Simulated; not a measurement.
# CHGeP (triplet): one geometry, many settings at a displaced geometry (v2)

What do other methods and options give for CHGeP (triplet) at this geometry, and how long do they take?

Program: an electronic-structure code, Gaussian basis. Level of theory: the settings change from run to run. These are calculated values, not measurements.

24 further runs of the same task are left out: 1 for a known fault of the program, 8 that didn't finish, 15 set aside as unsound or not needed.

## Step 1: What is computed

The geometry is a PBE0/def2-TZVP stationary point (not a proven minimum) with its atoms shifted at random (size 0.100 Å). No spin-orbit coupling is included. The filled d shell of Ge may be among the frozen orbitals whatever the setting's name suggests; the logs give the count.

4 atoms, charge 0, spin multiplicity 3.

Atoms are counted from 1 here; the program's logs count them from 0.

Bond lengths: C1–P2 1.546 Å, C1–H4 1.095 Å, P2–Ge3 2.260 Å. Angles: P2–C1–H4 172.5°, C1–P2–Ge3 171.9°.

## Step 2: MP2 on ROHF/6-31G

in.yaml

```yaml
crystal:
  periodic: [false, false, false]
  atoms:
    - {symbol: C, position_ang: [0.064568, 0.023749, 1.060114]}
    - {symbol: P, position_ang: [-0.100306, 0.032123, -0.476948]}
    - {symbol: Ge, position_ang: [-0.023685, -0.000301, -2.735393]}
    - {symbol: H, position_ang: [0.059423, -0.055571, 2.152227]}
basis:
  gaussian: {orbitals: 6-31G}
magnetization: {spin_polarized: false, initial_magnetization: 2}
hamiltonian: {pseudopotentials: {relativity: none}}
correlation: {method: mp2, electrons: valence}
output: {forces: true}
```

The run is started by

```sh
> dft run in.yaml --threads 1 --pin off --events-out ev --progress --plain --max-ram 2393MiB
```

Output:

```text
Functional definition: HF
  name "HF"
  cite "Fock, Z. Phys. 61, 126 (1930) doi:10.1007/BF01340294"
  parent pbe
  exchange = exact_x
  correlation = 0
549 factors; integrals over basis functions are off by at most 2.9e-4 eV
mean field evaluation 1: about -66775.2826 eV, gradient 1.6e1 eV
mean field evaluation 2: about -66775.3687 eV, gradient 1.6e1 eV
mean field evaluation 4: about -66776.8030 eV, gradient 2.7e0 eV
mean field evaluation 8: about -66777.0347 eV, gradient 9.5e-1 eV
mean field -66777.04588031 eV, -2454.0111729939 hartree, gradient 5.1e-6 eV, S^2 2.000000; 0 other end points of the search recorded, 0 dependent functions left out
mean field evaluation 16: about -66774.9690 eV, gradient 1.4e1 eV
unrestricted determinant -66777.91750945 eV, -2454.0432047742 hartree, S^2 2.5929
15 core orbitals not correlated: weight in the atoms' cores, before any rotation towards them, 1.000 or more for the frozen orbitals, at most 0.000 for the correlated occupied ones
reference -66777.04588031 eV, -2454.0111729939 hartree; 13, 11 occupied and 25, 27 virtual orbitals, 549 factors
second order -9.79556467 eV of doubles, -0.06866028 eV of singles
the calculation of the forces begins
mean field evaluation 32: about -66777.0459 eV, gradient 5.1e-6 eV
Total energy: -66786.91010526 eV, -2454.3736765748 hartree
Atom 0 at     0.064568     0.023749     1.060114 Å, force     0.370678    -0.139870     4.369742 eV/Å
Atom 1 at    -0.100306     0.032123    -0.476948 Å, force    -0.491145     0.060295    -1.462607 eV/Å
Atom 2 at    -0.023685    -0.000301    -2.735393 Å, force     0.091628    -0.021016    -2.196484 eV/Å
Atom 3 at     0.059423    -0.055571     2.152227 Å, force     0.028839     0.100591    -0.710652 eV/Å
Dipole moment:    -0.010561    -0.017933     0.434545 e Å
```

Run time: 2.1 s. Hardware: 1 thread of Arm Neoverse V2, shared host.

## Step 3: HF/cc-pVDZ

in.yaml

```yaml
crystal:
  periodic: [false, false, false]
  atoms:
    - {symbol: C, position_ang: [0.064568, 0.023749, 1.060114]}
    - {symbol: P, position_ang: [-0.100306, 0.032123, -0.476948]}
    - {symbol: Ge, position_ang: [-0.023685, -0.000301, -2.735393]}
    - {symbol: H, position_ang: [0.059423, -0.055571, 2.152227]}
basis:
  gaussian: {orbitals: cc-pVDZ}
magnetization: {spin_polarized: true, initial_magnetization: 2}
hamiltonian: {xc: hf, pseudopotentials: {relativity: scalar}}
accuracy: high
output: {orbitals: {seedname: orbitals}}
```

The command is unchanged.

Output:

```text
Functional definition: HF
  name "HF"
  cite "Fock, Z. Phys. 61, 126 (1930) doi:10.1007/BF01340294"
  parent pbe
  exchange = exact_x
  correlation = 0
1238 factors; integrals over basis functions are off by at most 4.7e-9 eV
mean field evaluation 1: about -67270.4733 eV, gradient 1.8e1 eV
mean field evaluation 2: about -67270.4844 eV, gradient 1.8e1 eV
mean field evaluation 4: about -67273.5738 eV, gradient 3.6e0 eV
mean field evaluation 8: about -67274.1749 eV, gradient 6.3e-1 eV
mean field evaluation 16: about -67274.2060 eV, gradient 4.0e-8 eV
mean field evaluation 32: about -67274.2060 eV, gradient 9.6e-8 eV
mean field -67274.20595170 eV, -2472.2814686302 hartree, gradient 4.0e-8 eV, S^2 2.521468; 4 other end points of the search recorded, 0 dependent functions left out
reference -67274.20595170 eV, -2472.2814686302 hartree; 28, 26 occupied and 36, 38 virtual orbitals, 1238 factors
Total energy: -67274.20595170 eV, -2472.2814686302 hartree
Relativity: scalar
```

Wall time 3.5 s (1 thread of Arm Neoverse V2, shared host).

From the report: ⟨S²⟩ of the determinant 2.521 (pure triplet: 2.00). The determinant is far from a pure spin state, so its energy mixes those of several spin states (harmless only where they are near-degenerate, as at dissociation).

## Step 4: CCSD on UHF/def2-SVP

Edit in.yaml of step 3 so:

```diff
@@ -8,6 +8,6 @@
 basis:
-  gaussian: {orbitals: cc-pVDZ}
+  gaussian: {orbitals: def2-SVP}
 magnetization: {spin_polarized: true, initial_magnetization: 2}
-hamiltonian: {xc: hf, pseudopotentials: {relativity: scalar}}
-accuracy: high
-output: {orbitals: {seedname: orbitals}}
+correlation: {method: ccsd, electrons: outside_noble_gas}
+scf: {lower_state_search: off}
+output: {forces: true}
```

Launched as before.

Output (excerpt; [...] marks lines left out):

```text
Functional definition: HF
  name "HF"
  cite "Fock, Z. Phys. 61, 126 (1930) doi:10.1007/BF01340294"
  parent pbe
[...]
672 factors; integrals over basis functions are off by at most 7.0e-4 eV
[...]
mean field -66778.01764587 eV, -2454.0468847195 hartree, gradient 2.6e-6 eV, S^2 2.520564; 0 other end points of the search recorded, 0 dependent functions left out
20 core orbitals not correlated: weight in the atoms' cores, before any rotation towards them, 0.999 or more for the frozen orbitals, at most 0.000 for the correlated occupied ones
reference -66778.01764587 eV, -2454.0468847195 hartree; 8, 6 occupied and 41, 43 virtual orbitals, 672 factors
second order -7.18307928 eV of doubles, -0.00000000 eV of singles
cycle   1  -7.79893583 eV  change   -6.2e-1 eV  update   1.2e-1
[...]
cycle  18  -8.60127210 eV  change   -4.1e-9 eV  update   5.6e-7
[...]
Total energy: -66786.61891796 eV, -2454.3629756389 hartree
Atom 0 at     0.064568     0.023749     1.060114 Å, force    -0.003783    -0.134747     1.445189 eV/Å
Atom 1 at    -0.100306     0.032123    -0.476948 Å, force    -0.065901     0.025648    -0.124196 eV/Å
Atom 2 at    -0.023685    -0.000301    -2.735393 Å, force     0.017274     0.004025    -0.790452 eV/Å
Atom 3 at     0.059423    -0.055571     2.152227 Å, force     0.052410     0.105074    -0.530541 eV/Å
Dipole moment:    -0.012326    -0.016132     0.246400 e Å
Checks for a lower state left out: starts, cluster_reference, orbital_swaps, neighbouring_geometries, increment
```

Run time: 8 s. Hardware: 1 thread of Arm Neoverse V2, shared host.

From the report: ⟨S²⟩ of the determinant 2.521 (pure triplet: 2.00); correlation -8.6013 eV; T1 0.060; largest double amplitude 0.06. The determinant is far from a pure spin state, so its energy mixes those of several spin states (harmless only where they are near-degenerate, as at dissociation).

## Step 5: NEVPT4(SD)(6,6)/STO-3G

in.yaml

```yaml
crystal:
  periodic: [false, false, false]
  atoms:
    - {symbol: C, position_ang: [0.064568, 0.023749, 1.060114]}
    - {symbol: P, position_ang: [-0.100306, 0.032123, -0.476948]}
    - {symbol: Ge, position_ang: [-0.023685, -0.000301, -2.735393]}
    - {symbol: H, position_ang: [0.059423, -0.055571, 2.152227]}
basis:
  gaussian: {orbitals: STO-3G}
magnetization: {spin_polarized: false, initial_magnetization: 2}
correlation: {method: fic_nevpt4_sd, electrons: all, active_space: {window: {electrons: 6, orbitals: 6}}}
```

The command is unchanged.

Output:

```text
Functional definition: HF
  name "HF"
  cite "Fock, Z. Phys. 61, 126 (1930) doi:10.1007/BF01340294"
  parent pbe
  exchange = exact_x
  correlation = 0
345 factors; integrals over basis functions are off by at most 2.6e-5 eV
mean field evaluation 1: about -66025.4932 eV, gradient 9.2e0 eV
mean field evaluation 2: about -66025.5075 eV, gradient 9.2e0 eV
mean field evaluation 4: about -66026.2170 eV, gradient 3.3e0 eV
mean field evaluation 8: about -66026.3301 eV, gradient 9.8e-5 eV
mean field -66026.32959336 eV, -2426.4228583022 hartree, gradient 6.3e-6 eV, S^2 2.000000; 0 other end points of the search recorded, 0 dependent functions left out
reference -66026.32959336 eV, -2426.4228583022 hartree; 28, 26 occupied and 5, 7 virtual orbitals, 345 factors
state -66029.20260747 eV, -2426.5284396236 hartree
state -66029.20260747 eV, -2426.5284396236 hartree; corrected -66031.68378338 eV, -2426.6196211564 hartree
Total energy: -66031.68378338 eV, -2426.6196211564 hartree
```

Wall time 1.2 s (1 thread of Arm Neoverse V2, shared host).

From the report: 400 determinants; active occupations 1.88, 1.88, 1.00, 1.00, 0.12, 0.12.

## Step 6: CCSD/cc-pVDZ

in.yaml

```yaml
crystal:
  periodic: [false, false, false]
  atoms:
    - {symbol: C, position_ang: [0.064568, 0.023749, 1.060114]}
    - {symbol: P, position_ang: [-0.100306, 0.032123, -0.476948]}
    - {symbol: Ge, position_ang: [-0.023685, -0.000301, -2.735393]}
    - {symbol: H, position_ang: [0.059423, -0.055571, 2.152227]}
basis:
  gaussian: {orbitals: cc-pVDZ}
magnetization: {spin_polarized: true, initial_magnetization: 2}
hamiltonian: {xc: {name: PBE0}}
correlation: {method: ccsd, electrons: outside_noble_gas}
```

Same command.

Output (excerpt; [...] marks lines left out):

```text
Functional definition: PBE0
  name "PBE0"
  cite "Adamo & Barone, J. Chem. Phys. 110, 6158 (1999) doi:10.1063/1.478522"
  cite "Perdew, Burke & Ernzerhof, Phys. Rev. Lett. 77, 3865 (1996) doi:10.1103/PhysRevLett.77.3865"
  parent pbe
[...]
698 factors; integrals over basis functions are off by at most 1.2e-3 eV
[...]
mean field -66843.95915404 eV, -2456.4701904481 hartree, gradient 8.6e-7 eV, S^2 2.065791; 0 other end points of the search recorded, 0 dependent functions left out
20 core orbitals not correlated: weight in the atoms' cores, before any rotation towards them, 0.999 or more for the frozen orbitals, at most 0.000 for the correlated occupied ones
reference -66787.33919272 eV, -2454.3894452480 hartree; 8, 6 occupied and 36, 38 virtual orbitals, 698 factors
second order -8.68867016 eV of doubles, -0.30673749 eV of singles
cycle   1  -8.75742622 eV  change    2.3e-1 eV  update   1.2e-1
[...]
cycle  14  -9.27021768 eV  change    2.1e-6 eV  update   5.0e-6
WARN: the results are in doubt because among natural orbitals full CI differs from the method by -0.088 eV
Total energy: -66796.60941040 eV, -2454.7301194642 hartree
In doubt: among natural orbitals full CI differs from the method by -0.088 eV
```

Run time: 6.5 s. Hardware: 1 thread of Arm Neoverse V2, shared host.

From the report: ⟨S²⟩ of the determinant 2.066 (pure triplet: 2.00); correlation -9.2702 eV; T1 0.018; largest double amplitude 0.06. The orbitals are Kohn-Sham ones, so correlation energy and T1 don't compare with those on Hartree-Fock orbitals. The program marks this result as in doubt; its last lines say why.

## Step 7: HF/6-31G

Edit in.yaml of step 6 so:

```diff
@@ -8,5 +8,5 @@
 basis:
-  gaussian: {orbitals: cc-pVDZ}
+  gaussian: {orbitals: 6-31G, point_charges: [{charge: 1.00, position_ang: [4.486, 0.144, -0.314]}]}
 magnetization: {spin_polarized: true, initial_magnetization: 2}
-hamiltonian: {xc: {name: PBE0}}
-correlation: {method: ccsd, electrons: outside_noble_gas}
+hamiltonian: {xc: hf, pseudopotentials: {relativity: scalar}}
+output: {forces: true, orbitals: {seedname: orbitals}}
```

Launched as before.

Output (excerpt; [...] marks lines left out):

```text
Functional definition: HF
  name "HF"
  cite "Fock, Z. Phys. 61, 126 (1930) doi:10.1007/BF01340294"
  parent pbe
[...]
555 factors; integrals over basis functions are off by at most 2.3e-4 eV
[...]
mean field -67271.14708448 eV, -2472.1690573335 hartree, gradient 2.1e-5 eV, S^2 2.572636; 4 other end points of the search recorded, 0 dependent functions left out
[...]
reference -67271.14708448 eV, -2472.1690573335 hartree; 28, 26 occupied and 25, 27 virtual orbitals, 555 factors
Total energy: -67271.14708448 eV, -2472.1690573335 hartree
Relativity: scalar
Atom 0 at     0.064568     0.023749     1.060114 Å, force     0.563829    -0.151177     5.816160 eV/Å
Atom 1 at    -0.100306     0.032123    -0.476948 Å, force    -0.513715     0.043807    -2.811754 eV/Å
Atom 2 at    -0.023685    -0.000301    -2.735393 Å, force     0.111739    -0.012466    -1.657740 eV/Å
Atom 3 at     0.059423    -0.055571     2.152227 Å, force    -0.095080     0.120003    -1.287164 eV/Å
Dipole moment:    -0.213674    -0.026232     0.414270 e Å
```

Wall time 2 s (1 thread of Arm Neoverse V2, shared host).

From the report: ⟨S²⟩ of the determinant 2.573 (pure triplet: 2.00). The determinant is far from a pure spin state, so its energy mixes those of several spin states (harmless only where they are near-degenerate, as at dissociation).

## Step 8: CCSD on UHF/STO-3G

in.yaml

```yaml
crystal:
  periodic: [false, false, false]
  atoms:
    - {symbol: C, position_ang: [0.064568, 0.023749, 1.060114]}
    - {symbol: P, position_ang: [-0.100306, 0.032123, -0.476948]}
    - {symbol: Ge, position_ang: [-0.023685, -0.000301, -2.735393]}
    - {symbol: H, position_ang: [0.059423, -0.055571, 2.152227]}
basis:
  gaussian: {orbitals: STO-3G, point_charges: [{charge: -0.50, position_ang: [2.712, -0.308, 0.671]}]}
magnetization: {spin_polarized: true, initial_magnetization: 2}
correlation: {method: ccsd, electrons: valence}
```

Same command.

Output (excerpt; [...] marks lines left out):

```text
Functional definition: HF
  name "HF"
  cite "Fock, Z. Phys. 61, 126 (1930) doi:10.1007/BF01340294"
  parent pbe
[...]
345 factors; integrals over basis functions are off by at most 2.6e-5 eV
[...]
mean field -66027.84337854 eV, -2426.4784888818 hartree, gradient 2.9e-6 eV, S^2 2.860174; 4 other end points of the search recorded, 0 dependent functions left out
determinant -66027.84337854 eV, -2426.4784888818 hartree, with singles and doubles -66031.69231831 eV, -2426.6199348094 hartree
determinant -66026.68075876 eV, -2426.4357633927 hartree, with singles and doubles -66031.59851970 eV, -2426.6164877740 hartree
determinant -66024.47561740 eV, -2426.3547259425 hartree, with singles and doubles -66028.33871685 eV, -2426.4966922286 hartree
determinant -66024.34492742 eV, -2426.3499231743 hartree, with singles and doubles -66028.34838685 eV, -2426.4970475946 hartree
determinant -66027.84337854 eV, -2426.4784888818 hartree, with singles and doubles -66031.75336545 eV, -2426.6221782504 hartree
determinant -66026.68075876 eV, -2426.4357633927 hartree, with singles and doubles -66031.65037911 eV, -2426.6183935722 hartree
15 core orbitals not correlated: weight in the atoms' cores, before any rotation towards them, 0.999 or more for the frozen orbitals, at most 0.000 for the correlated occupied ones
reference -66027.84337854 eV, -2426.4784888818 hartree; 13, 11 occupied and 5, 7 virtual orbitals, 345 factors
second order -2.21074090 eV of doubles, -0.00000000 eV of singles
cycle   1  -3.90998367 eV  change    3.2e-6 eV  update   3.7e-6
Total energy: -66031.75336221 eV, -2426.6221781312 hartree
```

Wall time 3.3 s (1 thread of Arm Neoverse V2, shared host).

From the report: ⟨S²⟩ of the determinant 2.860 (pure triplet: 2.00); correlation -3.9100 eV; T1 0.061; largest double amplitude 0.16. The determinant is far from a pure spin state, so its energy mixes those of several spin states (harmless only where they are near-degenerate, as at dissociation).

## Step 9: CCSD(T)/cc-pVDZ

Edit in.yaml of step 8 so:

```diff
@@ -8,4 +8,5 @@
 basis:
-  gaussian: {orbitals: STO-3G, point_charges: [{charge: -0.50, position_ang: [2.712, -0.308, 0.671]}]}
+  gaussian: {orbitals: cc-pVDZ}
 magnetization: {spin_polarized: true, initial_magnetization: 2}
-correlation: {method: ccsd, electrons: valence}
+hamiltonian: {xc: {name: B3LYP}}
+correlation: {method: ccsd_t, electrons: outside_noble_gas}
```

Launched as before.

Output (excerpt; [...] marks lines left out):

```text
Functional definition: B3LYP
  name "B3LYP"
  cite "Stephens, Devlin, Chabalowski & Frisch, J. Phys. Chem. 98, 11623 (1994) doi:10.1021/j100096a001"
  cite "Becke, Phys. Rev. A 38, 3098 (1988) doi:10.1103/PhysRevA.38.3098"
  cite "Lee, Yang & Parr, Phys. Rev. B 37, 785 (1988) doi:10.1103/PhysRevB.37.785"
  cite "Vosko, Wilk & Nusair, Can. J. Phys. 58, 1200 (1980) doi:10.1139/p80-159"
[...]
698 factors; integrals over basis functions are off by at most 1.2e-3 eV
[...]
mean field -66857.63443970 eV, -2456.9727479266 hartree, gradient 3.4e-6 eV, S^2 2.045848; 0 other end points of the search recorded, 0 dependent functions left out
20 core orbitals not correlated: weight in the atoms' cores, before any rotation towards them, 0.999 or more for the frozen orbitals, at most 0.000 for the correlated occupied ones
reference -66787.12635020 eV, -2454.3816234299 hartree; 8, 6 occupied and 36, 38 virtual orbitals, 698 factors
second order -8.84015445 eV of doubles, -0.40449349 eV of singles
cycle   1  -8.88788157 eV  change    3.5e-1 eV  update   1.3e-1
[...]
cycle  14  -9.42169750 eV  change   -7.6e-7 eV  update   4.9e-6
perturbative correction -0.54105935 eV, -0.0198835643 hartree
Total energy: -66797.08910705 eV, -2454.7477479910 hartree
```

Run time: 6.5 s. Hardware: 1 thread of Arm Neoverse V2, shared host.

From the report: ⟨S²⟩ of the determinant 2.046 (pure triplet: 2.00); correlation -9.9628 eV; T1 0.020; largest double amplitude 0.06. The orbitals are Kohn-Sham ones, so correlation energy and T1 don't compare with those on Hartree-Fock orbitals.

## Step 10: MP2 on ROHF/cc-pVDZ

Edit in.yaml of step 9 so:

```diff
@@ -9,4 +9,5 @@
   gaussian: {orbitals: cc-pVDZ}
-magnetization: {spin_polarized: true, initial_magnetization: 2}
-hamiltonian: {xc: {name: B3LYP}}
-correlation: {method: ccsd_t, electrons: outside_noble_gas}
+magnetization: {spin_polarized: false, initial_magnetization: 2}
+correlation: {method: mp2, electrons: outside_noble_gas}
+scf: {lower_state_search: full}
+output: {forces: true}
```

Same command.

Output (excerpt; [...] marks lines left out):

```text
Functional definition: HF
  name "HF"
  cite "Fock, Z. Phys. 61, 126 (1930) doi:10.1007/BF01340294"
  parent pbe
[...]
698 factors; integrals over basis functions are off by at most 1.2e-3 eV
[...]
mean field -66787.45760691 eV, -2454.3937968891 hartree, gradient 2.3e-6 eV, S^2 2.000000; 12 other end points of the search recorded, 0 dependent functions left out
[...]
unrestricted determinant -66788.18891466 eV, -2454.4206719534 hartree, S^2 2.5169
20 core orbitals not correlated: weight in the atoms' cores, before any rotation towards them, 0.999 or more for the frozen orbitals, at most 0.000 for the correlated occupied ones
reference -66787.45760691 eV, -2454.3937968891 hartree; 8, 6 occupied and 36, 38 virtual orbitals, 698 factors
second order -8.60419606 eV of doubles, -0.08698274 eV of singles
[...]
Total energy: -66796.14878571 eV, -2454.7131918192 hartree
Atom 0 at     0.064568     0.023749     1.060114 Å, force     0.146132    -0.131581     2.531027 eV/Å
Atom 1 at    -0.100306     0.032123    -0.476948 Å, force    -0.216352     0.031392    -1.321565 eV/Å
Atom 2 at    -0.023685    -0.000301    -2.735393 Å, force     0.024292     0.004185    -0.798853 eV/Å
Atom 3 at     0.059423    -0.055571     2.152227 Å, force     0.045928     0.096005    -0.410609 eV/Å
Dipole moment:    -0.011284    -0.016299     0.232136 e Å
```

Wall time 8 s (1 thread of Arm Neoverse V2, shared host).

## Step 11: All runs side by side

 † marks a result that the program doubts.

```tsv
level	correlated	functions	energy (eV)	time
MP2 on ROHF/6-31G	valence	53	-66786.9101	2.1 s
HF/cc-pVDZ (relativity set)		64	-67274.2060	3.5 s
CCSD on UHF/def2-SVP	outside noble gas	69	-66786.6189	8 s
NEVPT4(SD)(6,6)/STO-3G	all	33	-66031.6838	1.2 s
CCSD/cc-pVDZ (on PBE0 orbitals) †	outside noble gas	64	-66796.6094	6.5 s
HF/6-31G (beside a point charge, relativity set)		53	-67271.1471	2 s
CCSD on UHF/STO-3G (beside a point charge)	valence	33	-66031.7534	3.3 s
CCSD(T)/cc-pVDZ (on B3LYP orbitals)	outside noble gas	64	-66797.0891	6.5 s
MP2 on ROHF/cc-pVDZ	outside noble gas	64	-66796.1488	8 s
```

## Step 12: Summary of results

| quantity | value |
| --- | --- |
| runs | 9 |
| quickest | NEVPT4(SD)(6,6)/STO-3G, 1.2 s |
| slowest | CCSD on UHF/def2-SVP, 8 s |

**Reading.** Total energies in different bases, with other cores or another treatment of relativity can't be set against each other. CCSD on UHF/def2-SVP took 7 times as long as NEVPT4(SD)(6,6)/STO-3G; the jobs differ in more than the method.
